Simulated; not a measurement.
# C6H18FN3Zr: one molecule under many settings

Aim: run C6H18FN3Zr under a spread of inputs, and see what each costs and gives.

Computed with an electronic-structure code, Gaussian basis. Level: the settings change from run to run.

**1. The molecule**

The structure was relaxed beforehand with PBE0-D4 in a triple-zeta def2 set. Zr takes a core potential in def2 sets; no spin-orbit term is included.

29 atoms, charge 0, spin multiplicity 1.

Atoms are counted from 1 here; the program's logs count them from 0.

Bond lengths: C1–N2 1.444 Å, C1–H12 1.100 Å, C1–H13 1.100 Å, C1–H14 1.099 Å, N2–C3 1.438 Å, N2–Zr4 2.034 Å, C3–H15 1.100 Å, C3–H16 1.101 Å, C3–H17 1.092 Å, Zr4–F5 1.951 Å, Zr4–N6 2.034 Å, Zr4–N9 2.034 Å, N6–C7 1.438 Å, N6–C8 1.444 Å, C7–H18 1.092 Å, C7–H19 1.100 Å, C7–H20 1.101 Å, C8–H21 1.099 Å and more. Angles: N2–C1–H12 111.9°, N2–C1–H13 112.2°, N2–C1–H14 111.1°, H12–C1–H13 107.6°, H12–C1–H14 106.9°, H13–C1–H14 106.9°, C1–N2–C3 112.9°, C1–N2–Zr4 114.6°, C3–N2–Zr4 132.4°, N2–C3–H15 111.6°, N2–C3–H16 111.8°, N2–C3–H17 110.4°, H15–C3–H16 107.0°, H15–C3–H17 107.8°, H16–C3–H17 108.0°, N2–Zr4–F5 111.6°, N2–Zr4–N6 107.2°, N2–Zr4–N9 107.3° and more.

**2. PBE-QIDH/def2-TZVPD**

This run has atoms shaken by 0.03 Å, the search for lower states set to off.

File in.yaml:

```yaml
crystal:
  periodic: [false, false, false]
  atoms:
    - {symbol: C, position_ang: [-2.696425, 0.185418, -1.306699]}
    - {symbol: N, position_ang: [-1.664149, -0.592894, -0.705534]}
    - {symbol: C, position_ang: [-2.141064, -1.859253, -0.134946]}
    - {symbol: Zr, position_ang: [0.243698, 0.239063, -0.723613]}
    - {symbol: F, position_ang: [0.636607, 0.906956, -2.511107]}
    - {symbol: N, position_ang: [0.250292, 1.821404, 0.594205]}
    - {symbol: C, position_ang: [-0.764918, 2.216501, 1.576518]}
    - {symbol: C, position_ang: [1.285428, 2.676951, 0.520122]}
    - {symbol: N, position_ang: [1.480527, -1.112397, -0.103694]}
    - {symbol: C, position_ang: [1.798515, -2.207221, -0.997410]}
    - {symbol: C, position_ang: [2.262155, -1.236610, 1.153887]}
    - {symbol: H, position_ang: [-3.515524, 0.389420, -0.569624]}
    - {symbol: H, position_ang: [-3.092339, -0.329509, -2.158087]}
    - {symbol: H, position_ang: [-2.377173, 1.092731, -1.720909]}
    - {symbol: H, position_ang: [-2.870656, -1.776425, 0.528628]}
    - {symbol: H, position_ang: [-2.593831, -2.547950, -0.929786]}
    - {symbol: H, position_ang: [-1.282947, -2.420964, 0.277437]}
    - {symbol: H, position_ang: [-1.661970, 1.563513, 1.520326]}
    - {symbol: H, position_ang: [-0.389231, 2.248637, 2.535734]}
    - {symbol: H, position_ang: [-1.111067, 3.295238, 1.318165]}
    - {symbol: H, position_ang: [1.983685, 2.293108, -0.296016]}
    - {symbol: H, position_ang: [1.894641, 2.667266, 1.459402]}
    - {symbol: H, position_ang: [1.100094, 3.666440, 0.216529]}
    - {symbol: H, position_ang: [2.873082, -2.183393, -1.285075]}
    - {symbol: H, position_ang: [1.546419, -3.193911, -0.639125]}
    - {symbol: H, position_ang: [1.198785, -2.124995, -1.923483]}
    - {symbol: H, position_ang: [3.392033, -1.193679, 0.929258]}
    - {symbol: H, position_ang: [2.072182, -2.138403, 1.684464]}
    - {symbol: H, position_ang: [2.029748, -0.411539, 1.740602]}
basis:
  gaussian: {orbitals: def2-TZVPD}
hamiltonian: {xc: {name: PBE-QIDH}}
scf: {lower_state_search: off}
output: {forces: true}
```

Launch:

```bash
dft run in.yaml --threads 11 --pin off --events-out ev --progress --plain --max-ram 110592MiB --backend cuda --devices 0, --max-vram 75GiB
```

The program printed, shortened:

```text
Functional definition: PBE-QIDH
  name "PBE-QIDH"
  cite "Brémond, Sancho-García, Pérez-Jiménez & Adamo, J. Chem. Phys. 141, 031101 (2014) doi:10.1063/1.4890314"
  cite "Perdew, Burke & Ernzerhof, Phys. Rev. Lett. 77, 3865 (1996) doi:10.1103/PhysRevLett.77.3865"
[...]
4126 factors; integrals over basis functions are off by at most 9.5e-4 eV
[...]
mean field -14948.81730344 eV, -549.3589032290 hartree, gradient 3.4e-6 eV, S^2 0.000000; 0 other end points of the search recorded, 0 dependent functions left out
10 core orbitals not correlated: weight in the atoms' cores, before any rotation towards them, 1.000 or more for the frozen orbitals, at most 0.000 for the correlated occupied ones
reference -14948.81732933 eV, -549.3589041806 hartree; 38, 38 occupied and 527, 527 virtual orbitals, 4126 factors
second order -69.13002417 eV of doubles, -0.00000000 eV of singles
[...]
Total energy: -14971.86067072 eV, -550.2057313573 hartree
Atom 0 at    -2.696425     0.185418    -1.306699 Å, force    -1.256038    -1.121657     1.204223 eV/Å
Atom 1 at    -1.664149    -0.592894    -0.705534 Å, force     1.065656    -0.582737     0.952802 eV/Å
Atom 2 at    -2.141064    -1.859253    -0.134946 Å, force     3.454406    -1.154647    -4.610860 eV/Å
Atom 3 at     0.243698     0.239063    -0.723613 Å, force    -2.447621     1.788448    -0.686842 eV/Å
[...]
Atom 14 at    -2.870656    -1.776425     0.528628 Å, force    -3.138710     0.846693     3.374474 eV/Å
Atom 15 at    -2.593831    -2.547950    -0.929786 Å, force     0.644002     0.872510     0.610714 eV/Å
Atom 16 at    -1.282947    -2.420964     0.277437 Å, force    -0.511543     0.371069    -0.022944 eV/Å
Atom 17 at    -1.661970     1.563513     1.520326 Å, force     0.711938     0.370458     0.095510 eV/Å
Atom 18 at    -0.389231     2.248637     2.535734 Å, force     0.910909    -0.086427     2.299992 eV/Å
Atom 19 at    -1.111067     3.295238     1.318165 Å, force     0.371671    -1.607675     0.487356 eV/Å
Atom 20 at     1.983685     2.293108    -0.296016 Å, force    -0.278326     0.503516     0.859080 eV/Å
Atom 21 at     1.894641     2.667266     1.459402 Å, force    -0.170932     0.402770    -0.516918 eV/Å
Atom 22 at     1.100094     3.666440     0.216529 Å, force    -0.676483     1.648157    -0.165506 eV/Å
Atom 23 at     2.873082    -2.183393    -1.285075 Å, force    -0.609226    -0.125334     0.126271 eV/Å
Atom 24 at     1.546419    -3.193911    -0.639125 Å, force     0.011685    -0.293089     0.637189 eV/Å
Atom 25 at     1.198785    -2.124995    -1.923483 Å, force     0.333122     0.141745     0.125500 eV/Å
Atom 26 at     3.392033    -1.193679     0.929258 Å, force    -1.592898    -0.127686     0.264301 eV/Å
Atom 27 at     2.072182    -2.138403     1.684464 Å, force    -0.337638    -0.865908     0.343084 eV/Å
Atom 28 at     2.029748    -0.411539     1.740602 Å, force    -0.346285     1.408481     1.316778 eV/Å
Dipole moment:     0.029963    -0.300859     0.476773 e Å
Checks for a lower state left out: starts, cluster_reference, orbital_swaps, neighbouring_geometries, increment
```

Wall time 8.5 s (1 × H100 with 11 threads of AMD EPYC 7R13, shared host); peak host memory 6.5 GiB.

Largest force 5.876 eV/Å, dipole 2.71 D.

**3. B3LYP5/STO-3G**

This run has unrestricted orbitals.

File in.yaml:

```yaml
crystal:
  periodic: [false, false, false]
  atoms:
    - {symbol: C, position_ang: [-2.703196, 0.156558, -1.320305]}
    - {symbol: N, position_ang: [-1.658426, -0.606539, -0.679296]}
    - {symbol: C, position_ang: [-2.119534, -1.869771, -0.169882]}
    - {symbol: Zr, position_ang: [0.183702, 0.252414, -0.752661]}
    - {symbol: F, position_ang: [0.622051, 0.858419, -2.554312]}
    - {symbol: N, position_ang: [0.183353, 1.792167, 0.576407]}
    - {symbol: C, position_ang: [-0.788179, 2.241291, 1.536831]}
    - {symbol: C, position_ang: [1.342593, 2.649940, 0.506152]}
    - {symbol: N, position_ang: [1.519915, -1.125969, -0.080491]}
    - {symbol: C, position_ang: [1.810764, -2.189451, -1.012768]}
    - {symbol: C, position_ang: [2.294732, -1.213264, 1.127880]}
    - {symbol: H, position_ang: [-3.513656, 0.410135, -0.620954]}
    - {symbol: H, position_ang: [-3.150810, -0.383137, -2.167613]}
    - {symbol: H, position_ang: [-2.314811, 1.105022, -1.715850]}
    - {symbol: H, position_ang: [-2.903725, -1.737919, 0.590718]}
    - {symbol: H, position_ang: [-2.544807, -2.500865, -0.965095]}
    - {symbol: H, position_ang: [-1.295659, -2.417834, 0.291948]}
    - {symbol: H, position_ang: [-1.651925, 1.573229, 1.545890]}
    - {symbol: H, position_ang: [-0.370787, 2.264713, 2.554712]}
    - {symbol: H, position_ang: [-1.146147, 3.257548, 1.311941]}
    - {symbol: H, position_ang: [2.054921, 2.291636, -0.249470]}
    - {symbol: H, position_ang: [1.883752, 2.686934, 1.463236]}
    - {symbol: H, position_ang: [1.078966, 3.681996, 0.232383]}
    - {symbol: H, position_ang: [2.868634, -2.199568, -1.313454]}
    - {symbol: H, position_ang: [1.574140, -3.178510, -0.593263]}
    - {symbol: H, position_ang: [1.218992, -2.082835, -1.932101]}
    - {symbol: H, position_ang: [3.375872, -1.182913, 0.923634]}
    - {symbol: H, position_ang: [2.095476, -2.149852, 1.670027]}
    - {symbol: H, position_ang: [2.053800, -0.383574, 1.795746]}
basis:
  gaussian: {orbitals: STO-3G}
magnetization: {spin_polarized: true, initial_magnetization: 0}
hamiltonian: {xc: {name: B3LYP5}}
output: {forces: true}
```

Launch:

```bash
dft run in.yaml --threads 11 --pin off --events-out ev --progress --plain --max-ram 110592MiB --backend cpu
```

The program printed, shortened:

```text
Functional definition: B3LYP5
  name "B3LYP5"
  cite "Stephens, Devlin, Chabalowski & Frisch, J. Phys. Chem. 98, 11623 (1994) doi:10.1021/j100096a001"
  cite "Becke, Phys. Rev. A 38, 3098 (1988) doi:10.1103/PhysRevA.38.3098"
  cite "Lee, Yang & Parr, Phys. Rev. B 37, 785 (1988) doi:10.1103/PhysRevB.37.785"
  cite "Vosko, Wilk & Nusair, Can. J. Phys. 58, 1200 (1980) doi:10.1139/p80-159"
[...]
1299 factors; integrals over basis functions are off by at most 5.7e-5 eV
[...]
mean field -108893.71409007 eV, -4001.7701819996 hartree, gradient 7.7e-6 eV, S^2 0.000000; 0 other end points of the search recorded, 0 dependent functions left out
[...]
reference -108893.71440124 eV, -4001.7701934351 hartree; 62, 62 occupied and 33, 33 virtual orbitals, 1299 factors
Total energy: -108893.71440124 eV, -4001.7701934351 hartree
[...]
Atom 19 at    -1.146147     3.257548     1.311941 Å, force    -0.197774     0.429328    -0.025997 eV/Å
Atom 20 at     2.054921     2.291636    -0.249470 Å, force     0.203905    -0.210955    -0.276733 eV/Å
Atom 21 at     1.883752     2.686934     1.463236 Å, force     0.252946     0.109988     0.397313 eV/Å
Atom 22 at     1.078966     3.681996     0.232383 Å, force    -0.039901     0.514190    -0.054163 eV/Å
Atom 23 at     2.868634    -2.199568    -1.313454 Å, force     0.484511    -0.119990    -0.139045 eV/Å
Atom 24 at     1.574140    -3.178510    -0.593263 Å, force    -0.024940    -0.463531     0.135767 eV/Å
Atom 25 at     1.218992    -2.082835    -1.932101 Å, force    -0.265263     0.106604    -0.284230 eV/Å
Atom 26 at     3.375872    -1.182913     0.923634 Å, force     0.473119     0.001562    -0.005601 eV/Å
Atom 27 at     2.095476    -2.149852     1.670027 Å, force    -0.022689    -0.380860     0.271364 eV/Å
Atom 28 at     2.053800    -0.383574     1.795746 Å, force    -0.120849     0.373184     0.269317 eV/Å
Dipole moment:    -0.012582    -0.017149     0.051334 e Å
```

Wall time 2.6 s (11 threads of AMD EPYC 7R13, shared host); peak memory 1.7 GiB.

Largest force 2.371 eV/Å, dipole 0.27 D, ⟨S²⟩ 0.000.

**4. B2GP-PLYP/def2-TZVPP**

This run has unrestricted orbitals, the search for lower states set to light.

in.yaml: that of step 3 with these lines changed.

```diff
@@ -33,5 +33,5 @@
 basis:
-  gaussian: {orbitals: STO-3G}
+  gaussian: {orbitals: def2-TZVPP}
 magnetization: {spin_polarized: true, initial_magnetization: 0}
-hamiltonian: {xc: {name: B3LYP5}}
-output: {forces: true}
+hamiltonian: {xc: {name: B2GP-PLYP}}
+scf: {lower_state_search: light}
```

Launch:

```bash
dft run in.yaml --threads 11 --pin off --events-out ev --progress --plain --max-ram 110592MiB --backend cuda --devices 0, --max-vram 75GiB
```

The program printed, shortened:

```text
Functional definition: B2GP-PLYP
  name "B2GP-PLYP"
  cite "Karton, Tarnopolsky, Lamère, Schatz & Martin, J. Phys. Chem. A 112, 12868 (2008) doi:10.1021/jp801805p"
  cite "Becke, Phys. Rev. A 38, 3098 (1988) doi:10.1103/PhysRevA.38.3098"
  cite "Lee, Yang & Parr, Phys. Rev. B 37, 785 (1988) doi:10.1103/PhysRevB.37.785"
[...]
3671 factors; integrals over basis functions are off by at most 1.0e-3 eV
[...]
mean field -14950.83376483 eV, -549.4330068184 hartree, gradient 6.4e-6 eV, S^2 0.000000; 0 other end points of the search recorded, 0 dependent functions left out
10 core orbitals not correlated: weight in the atoms' cores, before any rotation towards them, 1.000 or more for the frozen orbitals, at most 0.000 for the correlated occupied ones
reference -14950.83399041 eV, -549.4330151082 hartree; 38, 38 occupied and 570, 570 virtual orbitals, 3671 factors
second order -72.51069631 eV of doubles, -0.00000000 eV of singles
Total energy: -14976.93784108 eV, -550.3923139266 hartree
```

Wall time 5 s (1 × H100 with 11 threads of AMD EPYC 7R13, shared host); peak host memory 4.1 GiB.

⟨S²⟩ 0.000.

**5. wB97X/def2-mTZVPP**

This run has unrestricted orbitals, a point charge of 1.00 e beside it.

in.yaml: that of step 4 with these lines changed.

```diff
@@ -33,5 +33,5 @@
 basis:
-  gaussian: {orbitals: def2-TZVPP}
+  gaussian: {orbitals: def2-mTZVPP, point_charges: [{charge: 1.00, position_ang: [7.151, -0.050, -0.451]}]}
 magnetization: {spin_polarized: true, initial_magnetization: 0}
-hamiltonian: {xc: {name: B2GP-PLYP}}
-scf: {lower_state_search: light}
+hamiltonian: {xc: {name: wB97X}}
+output: {forces: true}
```

The command is unchanged.

The program printed, shortened:

```text
Functional definition: wB97X
  name "wB97X"
  cite "Chai & Head-Gordon, J. Chem. Phys. 128, 084106 (2008) doi:10.1063/1.2834918"
  cite "Becke, J. Chem. Phys. 107, 8554 (1997) doi:10.1063/1.475007"
[...]
  # The coefficients of nought are those of the uniform gas.
[...]
      + exact_x_lr(omega)
[...]
      + integral(e_c_pw_opposite_spin*poly(b97_u_opposite, 1, cos1, cos2, cos3, cos4))
3166 factors; integrals over basis functions are off by at most 1.2e-3 eV
776 factors; integrals over basis functions are off by at most 5.1e-6 eV
[...]
mean field -14988.77554941 eV, -550.8273416838 hartree, gradient 1.9e-5 eV, S^2 0.000000; 0 other end points of the search recorded, 0 dependent functions left out
[...]
reference -14988.77548963 eV, -550.8273394869 hartree; 48, 48 occupied and 285, 285 virtual orbitals, 3166 factors
Total energy: -14988.77548963 eV, -550.8273394869 hartree
[...]
Atom 19 at    -1.146147     3.257548     1.311941 Å, force     0.015143    -0.049316    -0.009560 eV/Å
Atom 20 at     2.054921     2.291636    -0.249470 Å, force     0.009565    -0.015831    -0.070718 eV/Å
Atom 21 at     1.883752     2.686934     1.463236 Å, force    -0.012727     0.008990     0.029204 eV/Å
Atom 22 at     1.078966     3.681996     0.232383 Å, force     0.016528    -0.027878     0.005301 eV/Å
Atom 23 at     2.868634    -2.199568    -1.313454 Å, force     0.056480    -0.014019    -0.031301 eV/Å
Atom 24 at     1.574140    -3.178510    -0.593263 Å, force     0.018161     0.018647    -0.028383 eV/Å
Atom 25 at     1.218992    -2.082835    -1.932101 Å, force     0.021962    -0.015660     0.005357 eV/Å
Atom 26 at     3.375872    -1.182913     0.923634 Å, force     0.140231    -0.020793    -0.020203 eV/Å
Atom 27 at     2.095476    -2.149852     1.670027 Å, force     0.052890     0.033681     0.002894 eV/Å
Atom 28 at     2.053800    -0.383574     1.795746 Å, force    -0.001866     0.014797     0.019101 eV/Å
Dipole moment:    -0.507219    -0.114697     0.417370 e Å
```

Wall time 4.3 s (1 × H100 with 11 threads of AMD EPYC 7R13, shared host); peak host memory 1.7 GiB.

Largest force 0.783 eV/Å, dipole 3.20 D, ⟨S²⟩ 0.000.

**6. SVWN5/def2-TZVP**

Options: atoms shaken by 0.03 Å, density fitting with def2-universal-jkfit, finite nuclei.

File in.yaml:

```yaml
crystal:
  periodic: [false, false, false]
  atoms:
    - {symbol: C, position_ang: [-2.709934, 0.121081, -1.304432]}
    - {symbol: N, position_ang: [-1.668662, -0.596021, -0.615153]}
    - {symbol: C, position_ang: [-2.142127, -1.901217, -0.151979]}
    - {symbol: Zr, position_ang: [0.213389, 0.247151, -0.709262]}
    - {symbol: F, position_ang: [0.629003, 0.885589, -2.517554]}
    - {symbol: N, position_ang: [0.190599, 1.808197, 0.564972]}
    - {symbol: C, position_ang: [-0.779079, 2.197690, 1.552397]}
    - {symbol: C, position_ang: [1.361539, 2.705143, 0.464798]}
    - {symbol: N, position_ang: [1.532132, -1.095535, -0.059064]}
    - {symbol: C, position_ang: [1.881699, -2.206783, -1.027548]}
    - {symbol: C, position_ang: [2.248081, -1.243838, 1.148659]}
    - {symbol: H, position_ang: [-3.492409, 0.422097, -0.609520]}
    - {symbol: H, position_ang: [-3.112797, -0.347728, -2.221727]}
    - {symbol: H, position_ang: [-2.269487, 1.129664, -1.695246]}
    - {symbol: H, position_ang: [-2.887677, -1.742192, 0.609948]}
    - {symbol: H, position_ang: [-2.538073, -2.424529, -0.951366]}
    - {symbol: H, position_ang: [-1.283174, -2.391772, 0.343153]}
    - {symbol: H, position_ang: [-1.667479, 1.583963, 1.538103]}
    - {symbol: H, position_ang: [-0.409460, 2.255950, 2.535484]}
    - {symbol: H, position_ang: [-1.128705, 3.240033, 1.344701]}
    - {symbol: H, position_ang: [2.102885, 2.305483, -0.195453]}
    - {symbol: H, position_ang: [1.835615, 2.674791, 1.476168]}
    - {symbol: H, position_ang: [1.052601, 3.698659, 0.244030]}
    - {symbol: H, position_ang: [2.931222, -2.231323, -1.340705]}
    - {symbol: H, position_ang: [1.571621, -3.118521, -0.606717]}
    - {symbol: H, position_ang: [1.249495, -2.070444, -1.929600]}
    - {symbol: H, position_ang: [3.403197, -1.210497, 0.940686]}
    - {symbol: H, position_ang: [2.081183, -2.145703, 1.652315]}
    - {symbol: H, position_ang: [2.120290, -0.402398, 1.820252]}
basis:
  gaussian: {orbitals: def2-TZVP, fitting: {mean_field: def2-universal-jkfit}, nuclear_model: gaussian}
hamiltonian: {xc: {name: SVWN5}}
output: {forces: true}
```

Launched as before.

The program printed, shortened:

```text
Functional definition: SVWN5
  name "SVWN5"
  cite "Dirac, Proc. Camb. Phil. Soc. 26, 376 (1930) doi:10.1017/S0305004100016108"
  cite "Slater, Phys. Rev. 81, 385 (1951) doi:10.1103/PhysRev.81.385"
  cite "Vosko, Wilk & Nusair, Can. J. Phys. 58, 1200 (1980) doi:10.1139/p80-159"
[...]
1337 factors; integrals over basis functions are off by at most 1.6e0 eV
[...]
mean field -14874.72952353 eV, -546.6362275358 hartree, gradient 7.9e-5 eV, S^2 0.000000; 0 other end points of the search recorded, 0 dependent functions left out
[...]
reference -14874.72960257 eV, -546.6362304406 hartree; 48, 48 occupied and 410, 410 virtual orbitals, 1337 factors
Total energy: -14874.72960257 eV, -546.6362304406 hartree
Atom 0 at    -2.709934     0.121081    -1.304432 Å, force     1.750839     1.798577    -0.477656 eV/Å
[...]
Atom 19 at    -1.128705     3.240033     1.344701 Å, force    -0.046341    -0.079509    -0.034829 eV/Å
Atom 20 at     2.102885     2.305483    -0.195453 Å, force     0.640111    -0.220306    -1.030595 eV/Å
Atom 21 at     1.835615     2.674791     1.476168 Å, force     0.101920     0.398119    -0.212048 eV/Å
Atom 22 at     1.052601     3.698659     0.244030 Å, force    -0.170684     1.349431    -0.509304 eV/Å
Atom 23 at     2.931222    -2.231323    -1.340705 Å, force     0.316545     0.143485     0.143775 eV/Å
Atom 24 at     1.571621    -3.118521    -0.606717 Å, force    -0.276334    -1.780812     0.793714 eV/Å
Atom 25 at     1.249495    -2.070444    -1.929600 Å, force     0.181184    -0.005104    -0.096132 eV/Å
Atom 26 at     3.403197    -1.210497     0.940686 Å, force    -1.280339    -0.216239     0.223533 eV/Å
Atom 27 at     2.081183    -2.145703     1.652315 Å, force    -0.535246    -1.884140     1.043546 eV/Å
Atom 28 at     2.120290    -0.402398     1.820252 Å, force    -0.463846     0.422521     0.414623 eV/Å
Dipole moment:    -0.038244    -0.204253     0.444045 e Å
```

It took 2.1 s on 1 × H100 with 11 threads of AMD EPYC 7R13, shared host; peak host memory 1.7 GiB.

Largest force 3.678 eV/Å, dipole 2.35 D.

(Continued in part 2 of 2.)
